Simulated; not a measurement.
# GeH₉NSi₂: single points with varied inputs, part 2 of 2

Gaussian basis; the settings change from run to run. The steps go on from the part before.

## (9) wB97X-V/def2-SVP

Contents of in.yaml:

```yaml
crystal:
  periodic: [false, false, false]
  atoms:
    - {symbol: Si, position_ang: [-0.385777, 2.535775, -0.213699]}
    - {symbol: Si, position_ang: [-0.895233, 0.258822, -0.000569]}
    - {symbol: N, position_ang: [0.498687, -0.695113, -0.341372]}
    - {symbol: Ge, position_ang: [0.905137, -2.348022, 0.359997]}
    - {symbol: H, position_ang: [0.595387, 2.964237, 0.819977]}
    - {symbol: H, position_ang: [-1.611967, 3.370968, -0.085515]}
    - {symbol: H, position_ang: [0.213688, 2.794156, -1.554369]}
    - {symbol: H, position_ang: [-1.310831, -0.056755, 1.394073]}
    - {symbol: H, position_ang: [-2.071091, -0.040851, -0.875840]}
    - {symbol: H, position_ang: [1.027736, -0.453520, -1.166255]}
    - {symbol: H, position_ang: [0.289272, -3.491197, -0.473087]}
    - {symbol: H, position_ang: [2.435401, -2.498975, 0.369326]}
    - {symbol: H, position_ang: [0.329995, -2.374325, 1.782035]}
basis:
  gaussian: {orbitals: def2-SVP}
hamiltonian: {xc: {name: wB97X-V}}
output: {forces: true}
```

Command:

```bash
> dft run in.yaml --threads 4 --pin off --events-out ev --progress --plain --max-ram 10444MiB
```

Standard output, shortened:

```text
Functional definition: wB97X-V
  name "wB97X-V"
  cite "Mardirossian & Head-Gordon, Phys. Chem. Chem. Phys. 16, 9904 (2014) doi:10.1039/C3CP54374A"
  cite "Becke, J. Chem. Phys. 107, 8554 (1997) doi:10.1063/1.475007"
  cite "Vydrov & Van Voorhis, J. Chem. Phys. 133, 244103 (2010) doi:10.1063/1.3521275"
[...]
      + integral(e_c_pw_opposite_spin*poly(b97_u_opposite, cos0, cos1)) + vv10(b, c)
1253 factors; integrals over basis functions are off by at most 1.4e-3 eV
432 factors; integrals over basis functions are off by at most 5.5e-6 eV
[...]
mean field -73889.15353417 eV, -2715.3763085137 hartree, gradient 3.5e-5 eV, S^2 0.000000; 0 other end points of the search recorded, 0 dependent functions left out
[...]
reference -73889.15353192 eV, -2715.3763084310 hartree; 38, 38 occupied and 89, 89 virtual orbitals, 1253 factors
Total energy: -73889.15353192 eV, -2715.3763084310 hartree
[...]
Atom 3 at     0.905137    -2.348022     0.359997 Å, force     0.031628    -0.044822    -0.006934 eV/Å
Atom 4 at     0.595387     2.964237     0.819977 Å, force     0.075118     0.023011     0.081197 eV/Å
Atom 5 at    -1.611967     3.370968    -0.085515 Å, force    -0.087265     0.057688     0.014283 eV/Å
Atom 6 at     0.213688     2.794156    -1.554369 Å, force     0.044075     0.014337    -0.092657 eV/Å
Atom 7 at    -1.310831    -0.056755     1.394073 Å, force    -0.050903     0.001713     0.112227 eV/Å
Atom 8 at    -2.071091    -0.040851    -0.875840 Å, force    -0.093265    -0.001732    -0.064618 eV/Å
Atom 9 at     1.027736    -0.453520    -1.166255 Å, force     0.220033     0.108596    -0.318038 eV/Å
Atom 10 at     0.289272    -3.491197    -0.473087 Å, force     0.010454     0.004929     0.016255 eV/Å
Atom 11 at     2.435401    -2.498975     0.369326 Å, force    -0.009731    -0.007079     0.009220 eV/Å
Atom 12 at     0.329995    -2.374325     1.782035 Å, force     0.009974    -0.014046     0.005703 eV/Å
Dipole moment:     0.153575    -0.144892    -0.098561 e Å
```

It took 2.3 s on 4 threads of AMD EPYC 9R45, shared host; peak memory 0.48 GiB.

Largest force 0.457 eV/Å, dipole 1.12 D.

## (10) PBE-QIDH/cc-pVDZ

This run has multiplicity 3, atoms shaken by 0.15 Å.

Contents of in.yaml:

```yaml
crystal:
  periodic: [false, false, false]
  atoms:
    - {symbol: Si, position_ang: [-0.327849, 2.678091, -0.069942]}
    - {symbol: Si, position_ang: [-0.779870, 0.258970, 0.049289]}
    - {symbol: N, position_ang: [0.556553, -0.696918, -0.170557]}
    - {symbol: Ge, position_ang: [0.909041, -2.362600, 0.708719]}
    - {symbol: H, position_ang: [0.697982, 3.275204, 0.803775]}
    - {symbol: H, position_ang: [-1.653351, 3.221203, -0.097066]}
    - {symbol: H, position_ang: [0.382729, 2.725564, -1.418913]}
    - {symbol: H, position_ang: [-1.267015, 0.108556, 1.535133]}
    - {symbol: H, position_ang: [-1.648666, 0.222152, -0.769148]}
    - {symbol: H, position_ang: [1.054522, -0.569097, -1.103079]}
    - {symbol: H, position_ang: [0.601128, -3.772943, -0.356509]}
    - {symbol: H, position_ang: [2.223622, -2.342163, 0.559496]}
    - {symbol: H, position_ang: [0.293057, -2.195305, 1.647800]}
basis:
  gaussian: {orbitals: cc-pVDZ}
magnetization: {spin_polarized: true, initial_magnetization: 2}
hamiltonian: {xc: {name: PBE-QIDH}}
output: {forces: true}
```

Launched as before.

Standard output, shortened:

```text
Functional definition: PBE-QIDH
  name "PBE-QIDH"
  cite "Brémond, Sancho-García, Pérez-Jiménez & Adamo, J. Chem. Phys. 141, 031101 (2014) doi:10.1063/1.4890314"
  cite "Perdew, Burke & Ernzerhof, Phys. Rev. Lett. 77, 3865 (1996) doi:10.1103/PhysRevLett.77.3865"
[...]
1216 factors; integrals over basis functions are off by at most 1.1e-3 eV
[...]
mean field -73861.69038530 eV, -2714.3670564077 hartree, gradient 8.9e-6 eV, S^2 2.016251; 3 other end points of the search recorded, 0 dependent functions left out
20 core orbitals not correlated: weight in the atoms' cores, before any rotation towards them, 1.000 or more for the frozen orbitals, at most 0.000 for the correlated occupied ones
reference -73861.69040040 eV, -2714.3670569629 hartree; 19, 17 occupied and 83, 85 virtual orbitals, 1216 factors
second order -15.59144894 eV of doubles, -0.00000000 eV of singles
[...]
Atom 3 at     0.909041    -2.362600     0.708719 Å, force     4.515117    -6.706089   -14.240021 eV/Å
Atom 4 at     0.697982     3.275204     0.803775 Å, force    -0.207827     0.079877     0.559314 eV/Å
Atom 5 at    -1.653351     3.221203    -0.097066 Å, force    -0.899679     0.872167     0.073360 eV/Å
Atom 6 at     0.382729     2.725564    -1.418913 Å, force    -0.590324     0.284061     0.261904 eV/Å
Atom 7 at    -1.267015     0.108556     1.535133 Å, force     0.197048    -0.270393    -1.318170 eV/Å
Atom 8 at    -1.648666     0.222152    -0.769148 Å, force    -7.531071    -0.526915    -7.259290 eV/Å
Atom 9 at     1.054522    -0.569097    -1.103079 Å, force    -0.265448     0.028559     0.631475 eV/Å
Atom 10 at     0.601128    -3.772943    -0.356509 Å, force    -0.008815     2.077356     1.638443 eV/Å
Atom 11 at     2.223622    -2.342163     0.559496 Å, force     5.802662     0.256651    -0.280965 eV/Å
Atom 12 at     0.293057    -2.195305     1.647800 Å, force    -9.462818     2.118264    14.566902 eV/Å
Dipole moment:    -0.115901     0.441331    -0.089652 e Å
```

It took 6.5 s on 4 threads of AMD EPYC 9R45, shared host; peak memory 0.85 GiB.

Largest force 17.499 eV/Å, dipole 2.23 D, ⟨S²⟩ 2.016.

## (11) The runs in one table

```
              level  charge  multiplicity  geometry  functions  energy (eV)   time
         wB97/6-31G      -1             2   relaxed         82   -73898.346  2.4 s
LC-wPBE/aug-cc-pVDZ       0             3    shaken        194   -73890.522   12 s
    SPW92/def2-SVPD       0             1   relaxed        178   -73733.819  0.6 s
 LC-wPBE/def2-TZVPD       0             1    shaken        258   -73892.808  1.6 s
 B2PLYP/aug-pcseg-2       0             1    shaken        412   -73892.305   12 s
     MP2/def2-TZVPP       1             2   relaxed        289   -73834.545   14 s
         HF/cc-pVDZ       0             3   relaxed        122   -73816.268  0.8 s
   wB97X-V/def2-SVP       0             1   relaxed        127   -73889.154  2.3 s
   PBE-QIDH/cc-pVDZ       0             3    shaken        122   -73866.888  6.5 s
```

## (12) What came out

What follows sums up all 2 parts.

| quantity | value |
| --- | --- |
| runs | 9 |
| quickest | SPW92/def2-SVPD, 0.6 s |
| slowest | MP2/def2-TZVPP, 14 s |
| spread of total energies, same state and geometry | 155.3 eV |
| dipole, same state and geometry | 1.04 to 1.12 D |

MP2/def2-TZVPP took 23 times as long as SPW92/def2-SVPD. The jobs differ in tasks and options as well as level. Total energies at one charge and spin differ by 155 eV between levels, so only differences within one level mean anything. At the PBE0-D4/def2-TZVP geometry and in the same state, runs without warnings or point charges leave forces up to 0.71 eV/Å (SPW92/def2-SVPD), against 14.0 eV/Å where the atoms were moved.
